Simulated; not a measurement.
# As3Ir: relaxation and properties

The task, for As3Ir: relax cell and atoms and see whether it has a gap, which orbitals make up the states near it and how charge is shared.

Computed with an electronic-structure code (DFT r2SCAN, scalar-relativistic, plane waves, PAW, unless a step's input says otherwise).

**The experiment to reproduce.**

“Superconductivity in alkaline earth metal-filled skutterudites BaxIr4X12 (X = As, P)”, 2017, arxiv:1708.05166 reports, for a powder of As3Ir: lattice constant a 8.4697 Å.

The results are compared with them further down.

## (1) The structure to begin with

It takes space group Im-3 (No. 204, cubic). Conventional cell: a = 8.467 Å, b = 8.467 Å, c = 8.467 Å, α = 90.00°, β = 90.00°, γ = 90.00°. As (site symmetry m) has 2 Ir at 2.44 Å and 2 As at 2.46 to 2.58 Å as nearest neighbours. Around Ir (site symmetry -3) lie 6 As at 2.44 Å.

Structure file:

```
CELL_PARAMETERS angstrom
-4.23365 4.23365 4.23365
4.23365 -4.23365 4.23365
4.23365 4.23365 -4.23365
ATOMIC_POSITIONS crystal
As 0.49310 0.14540 0.34770
As 0.79770 0.14540 0.65230
As 0.50690 0.85460 0.65230
As 0.20230 0.85460 0.34770
As 0.34770 0.49310 0.14540
As 0.65230 0.79770 0.14540
As 0.65230 0.50690 0.85460
As 0.34770 0.20230 0.85460
As 0.14540 0.34770 0.49310
As 0.14540 0.65230 0.79770
As 0.85460 0.65230 0.50690
As 0.85460 0.34770 0.20230
Ir 0.50000 0.50000 0.50000
Ir 0.00000 0.00000 0.50000
Ir 0.50000 0.00000 0.00000
Ir 0.00000 0.50000 0.00000
```

The structure comes from the Crystallography Open Database.

## (2) Probe: one point at the start

File input.yaml:

```yaml
crystal:
  lattice:
    - [-4.23365, 4.23365, 4.23365]
    - [4.23365, -4.23365, 4.23365]
    - [4.23365, 4.23365, -4.23365]
  atoms:
    - { symbol: As, position: [0.4931, 0.1454, 0.3477] }
    - { symbol: As, position: [0.7977, 0.1454, 0.6523] }
    - { symbol: As, position: [0.5069, 0.8546, 0.6523] }
    - { symbol: As, position: [0.2023, 0.8546, 0.3477] }
    - { symbol: As, position: [0.3477, 0.4931, 0.1454] }
    - { symbol: As, position: [0.6523, 0.7977, 0.1454] }
    - { symbol: As, position: [0.6523, 0.5069, 0.8546] }
    - { symbol: As, position: [0.3477, 0.2023, 0.8546] }
    - { symbol: As, position: [0.1454, 0.3477, 0.4931] }
    - { symbol: As, position: [0.1454, 0.6523, 0.7977] }
    - { symbol: As, position: [0.8546, 0.6523, 0.5069] }
    - { symbol: As, position: [0.8546, 0.3477, 0.2023] }
    - { symbol: Ir, position: [0.5, 0.5, 0.5] }
    - { symbol: Ir, position: [0.0, 0.0, 0.5] }
    - { symbol: Ir, position: [0.5, 0.0, 0.0] }
    - { symbol: Ir, position: [0.0, 0.5, 0.0] }
basis:
  ecutwfc: 500
kpoints:
  mp_grid: { grid: [4, 4, 4] }
hamiltonian:
  xc: r2scan
scf:
  occupations: { method: gaussian, width: 0.1 }
output:
  forces: true
  stress: true
  eigenvalues: true
```

Run with:

```bash
dft run input.yaml --threads 8 --pin off --max-ram 22528MiB --backend cpu --events-out ev --progress --plain --runs-dir out
```

Output, cut to the lines that bear on the results:

```text
Warning: RAYON_NUM_THREADS=8 ignored (pool sized by the plan → 8); use --threads N
[...]
Pseudopotentials: kind: paw
Pseudopotential: As, paw, valence charge 15, recommended cutoff 500 eV (meta_gga), As.paw
Pseudopotential: Ir, paw, valence charge 17, recommended cutoff 500 eV (meta_gga), Ir.paw
Functional definition: r2SCAN
[...]
Crystal: 16 atoms, lattice volume = 303.532 Å³
Basis set: ecut = 500 eV, 7803 PW (Γ), exchange–correlation on 216×216×216 points (64 copies of the dense FFT grid, shifted against one another)
Bands: 149, of which v1, the nominal top of the filled ones, is band 124 counted from 1 (123 counted from 0)
Symmetry: 24 space group operations
Space group: Im-3 (ITA 204), of the structure as read, at distance tolerance 6.7e-5 Å
k-points: 8 of 64
[...]
SCF iter   1: F=—  HF=-106177.529714 eV  |F-HF|=—  |Δ(HF+E_count)|=         —  Δρ=6.28e-3  dr2=1.49e-1  dr2_τ=3.36e-1  ethr=1.77e-3  ⟨swp⟩=5.8  Hψ=4073  notcnv=0  defer=14
[...]
SCF iter   8: F=-106177.736916 eV  HF=-106177.736916 eV  |F-HF|=4.33e-8  |Δ(HF+E_count)|=   2.67e-7  Δρ=1.99e-6  dr2=3.43e-8  dr2_τ=6.16e-10  ethr=4.03e-11  ⟨swp⟩=8.9  Hψ=4453  notcnv=0
[...]
SCF converged after 8 iterations
Free energy (F): -106177.736916 eV
[...]
E sigma→0 (E₀):  -106177.736907 eV
Entropy (-TS):   -0.000017 eV (-0.001 meV/atom)
Fermi energy:    14.249808 eV
[...]
--- Forces (eV/Å), atoms counted from 1 ---
  atom   1  As    -0.00000000     0.05121427    -0.08580721
  atom   2  As    -0.00000000    -0.05121427    -0.08580721
  atom   3  As     0.00000000    -0.05121427     0.08580721
  atom   4  As    -0.00000000     0.05121427     0.08580721
  atom   5  As    -0.08580721    -0.00000000     0.05121427
  atom   6  As    -0.08580721    -0.00000000    -0.05121427
  atom   7  As     0.08580721     0.00000000    -0.05121427
  atom   8  As     0.08580721     0.00000000     0.05121427
[...]
--- Stress (GPa, compression-positive) ---
        2.547801      -0.000000       0.000000
       -0.000000       2.547801       0.000000
        0.000000       0.000000       2.547801
  P = ⅓ Tr σ = 2.5478 GPa (25.478 kbar)
--- Band table (eV; the first three rows and the last of 8) ---
[...]
```

It took 17 s on 8 threads of Intel Xeon at 2.50GHz (Skylake/Cascade Lake), shared host; peak memory 2.6 GiB.

The probe gives pressure 2.5 GPa, largest force 0.10 eV/Å, gap on this mesh 0.45 eV. The gap decides the next run's mesh: 6×6×6 points and a smearing of 0.02 eV.

## (3) Full relaxation

input.yaml: that of step 2 with these lines changed.

```diff
@@ -25,3 +25,3 @@
 kpoints:
-  mp_grid: { grid: [4, 4, 4] }
+  mp_grid: { grid: [6, 6, 6] }
 hamiltonian:
@@ -29,3 +29,3 @@
 scf:
-  occupations: { method: gaussian, width: 0.1 }
+  occupations: { method: gaussian, width: 0.02 }
 output:
@@ -34 +34,10 @@
   eigenvalues: true
+  write_density: true
+  write_potential: true
+  elf: true
+  volumetric_format: npy
+relax:
+  adjacent_minimum: "off"
+  f_tol: 0.005
+  max_steps: 80
+  cell: { stress_tol: 0.05 }
```

Run with:

```bash
dft run input.yaml --threads 8 --pin off --max-ram 22528MiB --backend cpu --events-out ev --progress --plain --runs-dir out
```

Output:

```text
Warning: RAYON_NUM_THREADS=8 ignored (pool sized by the plan → 8); use --threads N
Engine: dft, x86_64-unknown-linux-gnu
[... 4 set-up lines as earlier in the session ...]
  parameter k0 = 0.174
  parameter k1 = 0.065
  parameter a1 = 4.9479
  exchange = r2scan_x(k0 = k0, k1 = k1, a1 = a1)
  correlation = r2scan_c
Crystal: 16 atoms, lattice volume = 303.532 Å³
Basis set: ecut = 500 eV, 7803 PW (Γ), exchange–correlation on 216×216×216 points (64 copies of the dense FFT grid, shifted against one another)
Bands: 149, of which v1, the nominal top of the filled ones, is band 124 counted from 1 (123 counted from 0)
[... 2 set-up lines as earlier in the session ...]
k-points: 18 of 216
Non-local potential: As, projectors of the file, l = 0: 2, l = 1: 2, l = 2: 3, l = 3: 1
Non-local potential: Ir, projectors of the file, l = 0: 3, l = 1: 2, l = 2: 2, l = 3: 1
PAW form: soft (Blöchl's): semilocal exchange-correlation on the pseudo side does not see the compensation charge
PAW frozen core: As, regenerated for the run's functional (the file was generated under x = pbe(κ = 0.804, μ = 0.2195149727645171), c = pbe(β = 0.06672455060314922))
PAW frozen core: Ir, regenerated for the run's functional (the file was generated under x = pbe(κ = 0.804, μ = 0.2195149727645171), c = pbe(β = 0.06672455060314922))
PAW one-centre angular grid: As, 590 points (default); XC on 160 Gauss nodes
PAW one-centre angular grid: Ir, 590 points (default); XC on 160 Gauss nodes
Initial density: superposition of atomic densities (neutral atoms: chi_scale 0, normalization atom), corrected by the library's trained network
Initial wavefunctions: pseudopotential atomic-orbital guess
Functional: x = r2scan, c = r2scan; τ floored in thin density (d = 2e-4 eV/Å³)
SCF iter   1: F=—  HF=-106177.534629 eV  |F-HF|=—  |Δ(HF+E_count)|=         —  Δρ=6.29e-3  dr2=1.49e-1  dr2_τ=3.36e-1  ethr=1.77e-3  ⟨swp⟩=6.0  Hψ=9257  notcnv=0  defer=21
preconditioner: auto → Resta (q_TF=auto, 2.638 Å⁻¹)  ε∞=5.5  [insulator: Δε(μ)=0.397 eV  Ē_g=9.818 eV  σ=0.020 eV  W_gap=1.00  n_scr=86 (ndim 8)  ℏωp=20.9 eV  f_vac=0.055  D(μ)=0.00/eV (n_scr^D=0)  ε∞_Penn≈5.5]
SCF iter   2: F=—  HF=-106177.735218 eV  |F-HF|=—  |Δ(HF+E_count)|=   2.01e-1  Δρ=3.01e-3  dr2=1.21e-2  dr2_τ=8.40e-3  ethr=6.02e-5  ⟨swp⟩=2.4  Hψ=5133  notcnv=0  defer=339
SCF iter   3: F=—  HF=-106177.739809 eV  |F-HF|=—  |Δ(HF+E_count)|=   4.59e-3  Δρ=1.67e-3  dr2=4.39e-3  dr2_τ=3.32e-4  ethr=4.88e-6  ⟨swp⟩=2.0  Hψ=2947  notcnv=0  defer=339
SCF iter   4: F=—  HF=-106177.741545 eV  |F-HF|=—  |Δ(HF+E_count)|=   1.74e-3  Δρ=4.58e-4  dr2=8.36e-4  dr2_τ=1.20e-4  ethr=1.77e-6  ⟨swp⟩=2.0  Hψ=3208  notcnv=0  defer=339
SCF iter   5: F=—  HF=-106177.741427 eV  |F-HF|=—  |Δ(HF+E_count)|=   1.18e-4  Δρ=1.36e-4  dr2=4.32e-5  dr2_τ=1.19e-6  ethr=3.37e-7  ⟨swp⟩=2.0  Hψ=4287  notcnv=0  defer=339
SCF iter   6: F=—  HF=-106177.741338 eV  |F-HF|=—  |Δ(HF+E_count)|=   8.86e-5  Δρ=2.44e-5  dr2=3.41e-6  dr2_τ=9.67e-8  ethr=1.74e-8  ⟨swp⟩=2.0  Hψ=3207  notcnv=0  defer=339
SCF iter   7: F=—  HF=-106177.741339 eV  |F-HF|=—  |Δ(HF+E_count)|=   7.86e-7  Δρ=7.86e-6  dr2=3.03e-7  dr2_τ=1.59e-8  ethr=1.38e-9  ⟨swp⟩=2.0  Hψ=3207  notcnv=0  defer=339
SCF iter   8: F=-106177.741340 eV  HF=-106177.741339 eV  |F-HF|=4.45e-8  |Δ(HF+E_count)|=   2.66e-7  Δρ=2.00e-6  dr2=3.51e-8  dr2_τ=6.15e-10  ethr=4.03e-11  ⟨swp⟩=13.1  Hψ=17852  notcnv=0
SCF 1 converged in 8 iterations: F = -106177.741340 eV  dr2 = 3.51e-8
relax step   1: F+E_penalty+E_count = -106177.74133954 eV  Δ(F+E_penalty+E_count) = +0.000e0 eV  max|allowed force component| = 8.641e-2 eV/Å  Δτ_max = 0.0000 Å  P = +2.562 GPa  Ω = 303.532 Å³  (8 SCF iters, dr2 threshold 1.00e-7 eV, accepted)
[... 14 lines left out ...]
relax step   2: F+E_penalty+E_count = -106177.76650568 eV  Δ(F+E_penalty+E_count) = -2.517e-2 eV  max|allowed force component| = 8.149e-2 eV/Å  Δτ_max = 0.0067 Å  P = -1.395 GPa  Ω = 311.663 Å³  energy of the carried Pulay correction = -2.178e-3 eV  (7 SCF iters, dr2 threshold 1.60e-6 eV, accepted)
[... 10 lines left out ...]
relax step   3: F+E_penalty+E_count = -106177.78223498 eV  Δ(F+E_penalty+E_count) = -1.573e-2 eV  max|allowed force component| = 6.628e-3 eV/Å  Δτ_max = 0.0032 Å  P = -0.041 GPa  Ω = 308.740 Å³  energy of the carried Pulay correction = -1.401e-3 eV  (6 SCF iters, dr2 threshold 1.60e-6 eV, accepted)
[... 10 lines left out ...]
relax step   4: F+E_penalty+E_count = -106177.78228206 eV  Δ(F+E_penalty+E_count) = -4.708e-5 eV  max|allowed force component| = 1.019e-3 eV/Å  Δτ_max = 0.0003 Å  P = +0.003 GPa  Ω = 308.650 Å³  energy of the carried Pulay correction = -1.378e-3 eV  (6 SCF iters, dr2 threshold 2.75e-9 eV, accepted)
[... 9 lines left out ...]
relax step   5: F+E_penalty+E_count = -106177.78376095 eV  Δ(F+E_penalty+E_count) = -1.479e-3 eV  max|allowed force component| = 1.040e-3 eV/Å  Δτ_max = 0.0000 Å  P = +0.006 GPa  Ω = 308.650 Å³  stress off target by 6.11e-3 GPa  SCF on the basis re-selected at this cell (its energy is not comparable with the rows above)  (6 SCF iters)
basis re-selected at this cell: Δ(F+E_penalty+E_count) = -1.479e-3 eV, ΔP = +0.003 GPa vs the last step (what re-selecting the basis moved, of the pressure what is left beyond the Pulay correction that the steps carried, after the strain that the cell walked since its last selection, with what the two solves' SCF thresholds leave and, on support functions, any second-order correction that the steps lacked; it is no measure of the basis error at this ecutwfc). This SCF's stress stands 6.11e-3 GPa from its target on what of the cell is left free (relax.cell.stress_tol is 5.00e-2 GPa) and its largest allowed force component is 1.04e-3 eV/Å (relax.f_tol is 5.00e-3 eV/Å): within both
SCF converged after 6 iterations
Free energy (F): -106177.783761 eV
Harris-Foulkes:  -106177.783761 eV  (|F-HF|=0.00e0)
Internal energy: -106177.783761 eV  (E = F + TS)
E sigma→0 (E₀):  -106177.783761 eV
Fermi energy:    13.907984 eV
--- Per-component energies (eV) ---
  E_band       = -3652.491259
  E_kinetic    = 3737.533279
  E_local      = -27263.165338  (includes V_loc(G=0)·N_el)
  E_nonlocal   = -7736.895612
  E_hartree    = 14081.979848
  E_xc         = -1916.709386
  E_vxc        = -2354.920776  (∫ρ·V_xc dr)
  E_paw        = -59182.087127  (= ΣΔE_a)
  E_vpaw       = 1664.187802  (= ΣTr[D̂ρ^β])
  E_aug_tail   = -0.000155  (compensation charges beyond the density's cutoff)
  E_vtau       = 136.810081  (kinetic-family band-sum trace: ∫τ·v_τ [+ j·A + Jᵃ·Aᵃ] dr)
  E_ewald      = -27879.682803
  E_core_change = -18.756467  (= ΣΔE_core)
  E_smearing   = -0.000000  (= −TS)
  E_closure    = -0.000000  (closes the sum)
  Σ components = -106177.783761   (vs F -106177.783761, Δ=0.00e0)
--- Forces (eV/Å), atoms counted from 1 ---
  atom   1  As    -0.00000000    -0.00028576     0.00104008
  atom   2  As     0.00000000     0.00028576     0.00104008
  atom   3  As     0.00000000     0.00028576    -0.00104008
  atom   4  As    -0.00000000    -0.00028576    -0.00104008
  atom   5  As     0.00104008    -0.00000000    -0.00028576
  atom   6  As     0.00104008    -0.00000000     0.00028576
  atom   7  As    -0.00104008    -0.00000000     0.00028576
  atom   8  As    -0.00104008     0.00000000    -0.00028576
  atom   9  As    -0.00028576     0.00104008    -0.00000000
  atom  10  As     0.00028576     0.00104008    -0.00000000
  atom  11  As     0.00028576    -0.00104008     0.00000000
  atom  12  As    -0.00028576    -0.00104008     0.00000000
  atom  13  Ir     0.00000000    -0.00000000    -0.00000000
  atom  14  Ir     0.00000000    -0.00000000     0.00000000
  atom  15  Ir    -0.00000000    -0.00000000    -0.00000000
  atom  16  Ir    -0.00000000    -0.00000000    -0.00000000
  max |Σ_I F_I| component: 1.23e-18 eV/Å
--- Stress (GPa, compression-positive) ---
        0.006109      -0.000000       0.000000
       -0.000000       0.006109       0.000000
       -0.000000      -0.000000       0.006109
  P = ⅓ Tr σ = 0.0061 GPa (0.061 kbar)
--- Band table (eV; the first three rows and the last of 18) ---
  k-point 0: bands = ["-81.1308", "-81.1308", "-81.1308", "-81.1308", "-37.4833", "-37.4833", "-37.4833", "-37.4820", "-37.4820", "-37.4820", "-37.4804", "-37.4804", "-37.3306", "-37.3306", "-37.3306", "-37.3288", "-23.6668", "-23.6668", "-23.6632", "-23.6276", "-23.6276", "-23.6276", "-23.6225", "-23.6225", "-23.6193", "-23.5933", "-23.5933", "-23.5933", "-23.5909", "-23.5909", "-23.5909", "-23.5754", "-23.5754", "-23.5754", "-23.5574", "-23.5574", "-23.5574", "-23.5507", "-23.5507", "-23.5507", "-23.5486", "-23.5486", "-23.5486", "-23.5339", "-23.5339", "-23.5339", "-23.5327", "-23.5327", "-23.5296", "-23.5286", "-23.5286", "-23.5286", "-23.5165", "-23.5165", "-23.5165", "-23.5132", "-23.5132", "-23.5112", "-23.5112", "-23.5112", "-23.5111", "-23.5063", "-23.5063", "-23.5063", "-23.4972", "-23.4938", "-23.4938", "-23.4884", "-23.4884", "-23.4884", "-23.4816", "-23.4816", "-23.4816", "-23.4774", "-23.4774", "-23.4774", "-2.0448", "-0.2630", "-0.2630", "1.4331", "1.4331", "1.4331", "1.8291", "1.8291", "1.8291", "2.5042", "2.5042", "2.5042", "6.4886", "6.4886", "6.7441", "7.1703", "7.1703", "7.1703", "7.8986", "7.9472", "7.9472", "7.9472", "8.9401", "8.9401", "8.9401", "9.1780", "9.1780", "9.8724", "9.8724", "9.8724", "10.1974", "10.1974", "10.1974", "10.4798", "10.4798", "10.4798", "10.6043", "10.6043", "10.6043", "11.0404", "11.0404", "11.0404", "11.7870", "11.7870", "12.1361", "12.1361", "12.2661", "13.7129", "14.1042", "14.1042", "14.1042", "14.5898", "14.5898", "14.5898", "14.6937", "14.6937", "16.6182", "16.6182", "16.6182", "17.1610", "17.1610", "17.1610", "18.0758", "18.5576", "18.5576", "18.5576", "19.3557", "19.3557", "19.3557", "19.6020", "19.6020", "19.6020", "20.7592"]
[... 3 lines left out ...]
--- Relaxed structure (4 steps of the walk, 4 accepted, 1 SCFs on fresh bases) ---
  F+E_penalty+E_count = -106177.78376095 eV   max|allowed force component| = 1.040e-3 eV/Å   (the final SCF, on the basis selected at the relaxed cell)
  cell:  # Å, volume = 308.6503 Å³
    - [-4.257312930927757, 4.257312930927757, 4.257312930927757]
    - [4.257312930927757, -4.257312930927757, 4.257312930927757]
    - [4.257312930927757, 4.257312930927757, -4.257312930927757]
  atoms:
    - { symbol: As, position: [0.49295052180717897, 0.1450509891989462, 0.34789953260823275] }
    - { symbol: As, position: [0.7971514565907133, 0.1450509891989462, 0.6521004673917671] }
    - { symbol: As, position: [0.507049478192821, 0.8549490108010537, 0.6521004673917672] }
    - { symbol: As, position: [0.20284854340928643, 0.8549490108010537, 0.34789953260823275] }
    - { symbol: As, position: [0.34789953260823275, 0.49295052180717897, 0.1450509891989462] }
    - { symbol: As, position: [0.652100467391767, 0.7971514565907132, 0.1450509891989462] }
    - { symbol: As, position: [0.6521004673917673, 0.507049478192821, 0.8549490108010538] }
    - { symbol: As, position: [0.34789953260823275, 0.20284854340928649, 0.8549490108010538] }
    - { symbol: As, position: [0.1450509891989462, 0.34789953260823275, 0.49295052180717897] }
    - { symbol: As, position: [0.1450509891989462, 0.6521004673917671, 0.7971514565907133] }
    - { symbol: As, position: [0.8549490108010538, 0.6521004673917672, 0.507049478192821] }
    - { symbol: As, position: [0.8549490108010538, 0.34789953260823275, 0.20284854340928649] }
    - { symbol: Ir, position: [0.5, 0.5, 0.5] }
    - { symbol: Ir, position: [0.0, 0.0, 0.5] }
    - { symbol: Ir, position: [0.5, 0.0, 0.0] }
    - { symbol: Ir, position: [0.0, 0.5, 0.0] }
```

Wall time 2.9 min (8 threads of Intel Xeon at 2.50GHz (Skylake/Cascade Lake), shared host); peak memory 3.3 GiB.

Step by step:

```csv
step,energy from step 1 (eV/cell),largest force component (eV/Å),pressure (GPa),volume (Å³)
1,0.0000,0.0864,2.56,303.53
2,-0.0252,0.0815,-1.40,311.66
3,-0.0409,0.0066,-0.04,308.74
4,-0.0409,0.0010,0.00,308.65
5,-0.0424,0.0010,0.01,308.65
```

Step 1 is the start. Step 5 repeats the geometry before it on a plane-wave basis chosen anew for that cell, so its energy need not be comparable with the rows above.

Lengths and angles in the start's conventional setting:

|  | before | after | change |
| --- | --- | --- | --- |
| a (Å) | 8.467 | 8.515 | +0.6 % |
| b (Å) | 8.467 | 8.515 | +0.6 % |
| c (Å) | 8.467 | 8.515 | +0.6 % |
| volume (Å³/atom) | 18.97 | 19.29 | +1.7 % |
| shortest distance (Å) | 2.439 | 2.454 | +0.6 % |
| space group (0.01 Å) | Im-3 | Im-3 | same |

The run keeps the 24 symmetry operations of the start, so it could not have lowered the symmetry.

The maps below are laid out on this run's own conventional cell (a, b, c = 8.515, 8.515, 8.515 Å).

Density in a lattice plane of the grid's cell (edges 8.51 and 8.51 Å, at 0.000 of the third edge), which holds As.

Values in e/Å³, 12 rows by 12 columns:
```
 0.01  0.01  0.03  0.12  0.26  0.17  0.08  0.17  0.26  0.12  0.03  0.01
 0.03  0.05  0.08  0.07  0.06  0.05  0.04  0.05  0.06  0.07  0.08  0.05
 0.20  0.44  0.81  0.24  0.07  0.10  0.17  0.10  0.07  0.24  0.81  0.44
 0.56  5.63 23.66  0.64  0.10  0.23  0.46  0.23  0.10  0.64 23.69  5.60
 0.34  1.18  3.48  0.34  0.07  0.16  0.31  0.16  0.07  0.34  3.48  1.18
 0.13  0.31  0.46  0.17  0.04  0.08  0.13  0.08  0.04  0.17  0.46  0.31
 0.34  1.18  3.48  0.34  0.07  0.16  0.31  0.16  0.07  0.34  3.48  1.18
 0.56  5.60 23.69  0.64  0.10  0.23  0.46  0.23  0.10  0.64 23.66  5.63
 0.20  0.44  0.81  0.24  0.07  0.10  0.17  0.10  0.07  0.24  0.81  0.44
 0.03  0.05  0.08  0.07  0.06  0.05  0.04  0.05  0.06  0.07  0.08  0.05
 0.01  0.01  0.03  0.12  0.26  0.17  0.08  0.17  0.26  0.12  0.03  0.01
 0.00  0.01  0.03  0.20  0.56  0.34  0.13  0.34  0.56  0.20  0.03  0.01
```
Columns run along the first of these edges and rows up along the second, over one cell in 12 and 12 even steps from the bottom left corner. Atoms in the plane (fractional): As at (0.15, 0.35), As at (0.15, 0.65), As at (0.85, 0.65), As at (0.85, 0.35).

ELF in the same plane.

Ten even steps from '0' (0.00) to '9' (0.80):
```
000001478852125887410000
000000134421012443100000
001110000000000000001110
234553100000100000135543
666777520024542002577766
986336630148984103663368
984225640159995104652248
876346630147874103664367
357888620013331002688875
137998510001110001589973
357888620013331002688875
876346630147874103664367
984225640159995104652248
986336630148984103663368
666777520024542002577766
234553100000100000135543
001110000000000000001110
000000134421012443100000
000001478852125887410000
000002699973137999620000
```
Columns run along the first of these edges and rows up along the second, over one cell in 24 and 20 even steps from the bottom left corner. Atoms in the plane (fractional): As at (0.15, 0.35), As at (0.15, 0.65), As at (0.85, 0.65), As at (0.85, 0.35).

Both are smooth fields of the valence electrons: close to the nuclei they are not physical.

Outside the cores ELF peaks at 0.80 on the As–As line, 1.2 Å from As; 0.73 on the As–Ir line, 1.0 Å from As.

(Continued in part 2 of 2.)
